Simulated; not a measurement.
# Molecular dynamics of ZrO₂

input.yaml

```yaml
crystal:
  lattice:
    - [-3.612, -3.612, 0.0]
    - [3.612, -3.612, 0.0]
    - [0.0, 0.0, 5.212]
  atoms:
    - { symbol: Zr, position: [0.5145479, 0.5603508, -0.05619958] }
    - { symbol: Zr, position: [-0.00948527, 0.48283611, 0.46533108] }
    - { symbol: O, position: [0.26280087, 0.27319731, 0.17044321] }
    - { symbol: O, position: [0.23013772, 0.24928502, 0.69774991] }
    - { symbol: O, position: [0.19439248, 0.74723418, 0.18749673] }
    - { symbol: O, position: [0.29704105, 0.74726564, 0.71881964] }
    - { symbol: Zr, position: [-0.01044818, 0.01971818, 0.01534145] }
    - { symbol: Zr, position: [0.52145967, 0.04777359, 0.50360764] }
    - { symbol: O, position: [0.72518143, 0.77472833, 0.1952512] }
    - { symbol: O, position: [0.82003322, 0.82584287, 0.69858465] }
    - { symbol: O, position: [0.75702717, 0.27256797, 0.21799832] }
    - { symbol: O, position: [0.74898309, 0.27344409, 0.69978285] }
basis:
  ecutwfc: 420.0
kpoints:
  mp_grid: { grid: [2, 2, 2] }
hamiltonian:
  xc: pbesol
scf:
  occupations: { method: fermi_dirac, width: 0.17 }
  lower_state_search: "off"
md:
  timestep: 1.5
  n_steps: 200
  ensemble: npt_langevin
  temperature: 1400.0
  initial_velocities: maxwell_boltzmann
  seed: 325439
  friction: 0.05
  pressure: 0.0
  fix_cell: []
```

Run as:

```bash
$ dft run input.yaml --threads 1 --pin off --max-ram 3072MiB --backend cpu --events-out ev --progress --plain --runs-dir out
```

It goes on from the last frame of an earlier run, with new velocities.

Output, in part (step lines):

```
md step     0: t =     0.00 fs  T =  1283.3 K  F+E_penalty+E_count = -21020.19306656 eV  E_kin = 1.990604 eV  conserved = -21018.79513585 eV  P_inst = 4.3157 GPa  V = 135.9972 Å³  selection 1  (9 SCF iters)
md step     1: t =     1.50 fs  T =  1462.1 K  F+E_penalty+E_count = -21020.37407400 eV  E_kin = 2.267962 eV  conserved = -21018.79704788 eV  P_inst = 4.0148 GPa  V = 136.0231 Å³  selection 1  (8 SCF iters)
md step     2: t =     3.00 fs  T =  1554.7 K  F+E_penalty+E_count = -21020.54900092 eV  E_kin = 2.411577 eV  conserved = -21018.79587608 eV  P_inst = 3.5249 GPa  V = 136.1190 Å³  selection 1  (8 SCF iters)
md step     3: t =     4.50 fs  T =  1573.7 K  F+E_penalty+E_count = -21020.69420362 eV  E_kin = 2.440933 eV  conserved = -21018.79409417 eV  P_inst = 2.9140 GPa  V = 136.2610 Å³  selection 1  (8 SCF iters)
md step     4: t =     6.00 fs  T =  2107.4 K  F+E_penalty+E_count = -21020.81639855 eV  E_kin = 3.268880 eV  conserved = -21018.79651090 eV  P_inst = 2.8425 GPa  V = 136.4357 Å³  selection 1  (8 SCF iters)
md step     5: t =     7.50 fs  T =  2166.8 K  F+E_penalty+E_count = -21020.91978734 eV  E_kin = 3.360984 eV  conserved = -21018.79459364 eV  P_inst = 2.2378 GPa  V = 136.5811 Å³  selection 1  (7 SCF iters)
md step     6: t =     9.00 fs  T =  2154.4 K  F+E_penalty+E_count = -21020.98652527 eV  E_kin = 3.341795 eV  conserved = -21018.79595628 eV  P_inst = 1.8159 GPa  V = 136.6650 Å³  selection 1  (7 SCF iters)
md step     7: t =    10.50 fs  T =  1828.6 K  F+E_penalty+E_count = -21020.99858155 eV  E_kin = 2.836455 eV  conserved = -21018.79391378 eV  P_inst = 1.2206 GPa  V = 136.7437 Å³  selection 1  (7 SCF iters)
[... lines left out ...]
md step   200: t =   300.00 fs  T =  1633.5 K  F+E_penalty+E_count = -21019.99380335 eV  E_kin = 2.533706 eV  conserved = -21018.79539535 eV  P_inst = 1.1812 GPa  V = 141.4449 Å³  selection 4  (9 SCF iters)
```

The steps, from the saved trajectory:

```
time (fs)  T (K)  potential energy less start (eV)  conserved less start (meV/atom)  P (GPa)  volume (Å³)
      0.0   1283                             0.000                             0.00      4.3        136.0
      9.0   2154                            -0.793                            -0.07      1.8        136.7
     18.0   1158                            -0.654                             0.38     -0.2        137.7
     27.0   1534                            -0.763                             0.07     -1.5        139.7
     36.0    964                            -0.500                             0.23     -2.6        141.5
     45.0   1139                             0.223                             0.33     -0.3        141.8
     54.0   1454                            -0.140                             0.27      0.2        140.5
     63.0   1272                            -0.410                             0.19      2.2        137.9
     72.0   1428                            -0.380                             0.29      7.3        134.5
     81.0   1388                            -0.379                             0.26      5.9        134.7
     90.0   1281                            -0.230                             0.13      2.6        135.8
     99.0   1123                             0.380                             0.42      3.1        136.2
    108.0   1309                            -0.156                             0.27      5.1        134.9
    117.0   1654                            -0.544                             0.16      7.4        134.6
    126.0   1212                            -0.028                             0.30     10.7        134.1
    135.0   1027                             0.309                             0.50     13.6        133.1
    144.0   1492                             0.127                             0.24     13.9        132.2
    153.0   1100                             0.193                             0.53      8.6        133.1
    162.0   1051                             0.004                             0.39      6.4        134.6
    171.0    893                            -0.099                             0.58      6.5        135.5
    180.0   1193                            -0.365                             0.35      5.4        137.3
    189.0   1429                            -0.293                             0.38      3.9        138.9
    198.0   1386                            -0.100                             0.35     -0.9        140.5
    207.0   1387                            -0.576                             0.36     -3.7        141.0
    216.0   1885                            -0.999                            -0.12     -0.6        140.0
    225.0   1544                            -0.493                             0.29      7.7        139.0
    234.0   1254                            -0.146                             0.40     10.1        139.0
    243.0   1361                            -0.579                             0.25      8.8        139.3
    252.0   1259                            -0.820                             0.45      6.5        139.4
    261.0   1340                            -0.613                             0.30      5.6        139.2
    270.0   1566                             0.212                             0.33      8.1        138.8
    279.0   2224                            -0.008                            -0.37      8.7        138.0
    288.0   1989                             0.106                            -0.14      4.7        138.8
    297.0   1299                             0.367                             0.23      1.4        140.5
```

All steps were run. The conserved energy stayed within 0.65 meV per atom of its start (net change -0.022 meV per atom), so the integration is sound. A run of 0.3 ps of so small a system gives no equilibrium averages. Limits of this set-up: coarse k mesh. The cell's volume went from 136 to 141 Å³.

Mean squared displacements from the first frame to the last, about the centre of mass, the cell's change included: Zr 0.19 Å², O 0.32 Å².

Last frame:

```xyz
12
Lattice="-3.7904 -3.8391 0.2485 3.5395 -3.5882 0.2421 -0.0046 -0.3540 5.2257" Properties=species:S:1:pos:R:3
Zr 0.172 -3.433 0.262
Zr 1.956 -1.935 2.620
O -0.131 -1.945 1.615
O 0.247 -2.128 4.305
O 2.038 -3.397 1.137
O 1.974 -4.040 3.862
Zr 0.349 0.281 -0.109
Zr -1.632 -2.318 2.782
O -0.010 -6.024 2.037
O 0.281 -5.985 4.482
O -1.756 -4.176 1.288
O -1.315 -4.074 4.027
```

Run time: 12 min on 1 thread of Arm Neoverse V2 (shared host), peak memory 0.48 GiB.
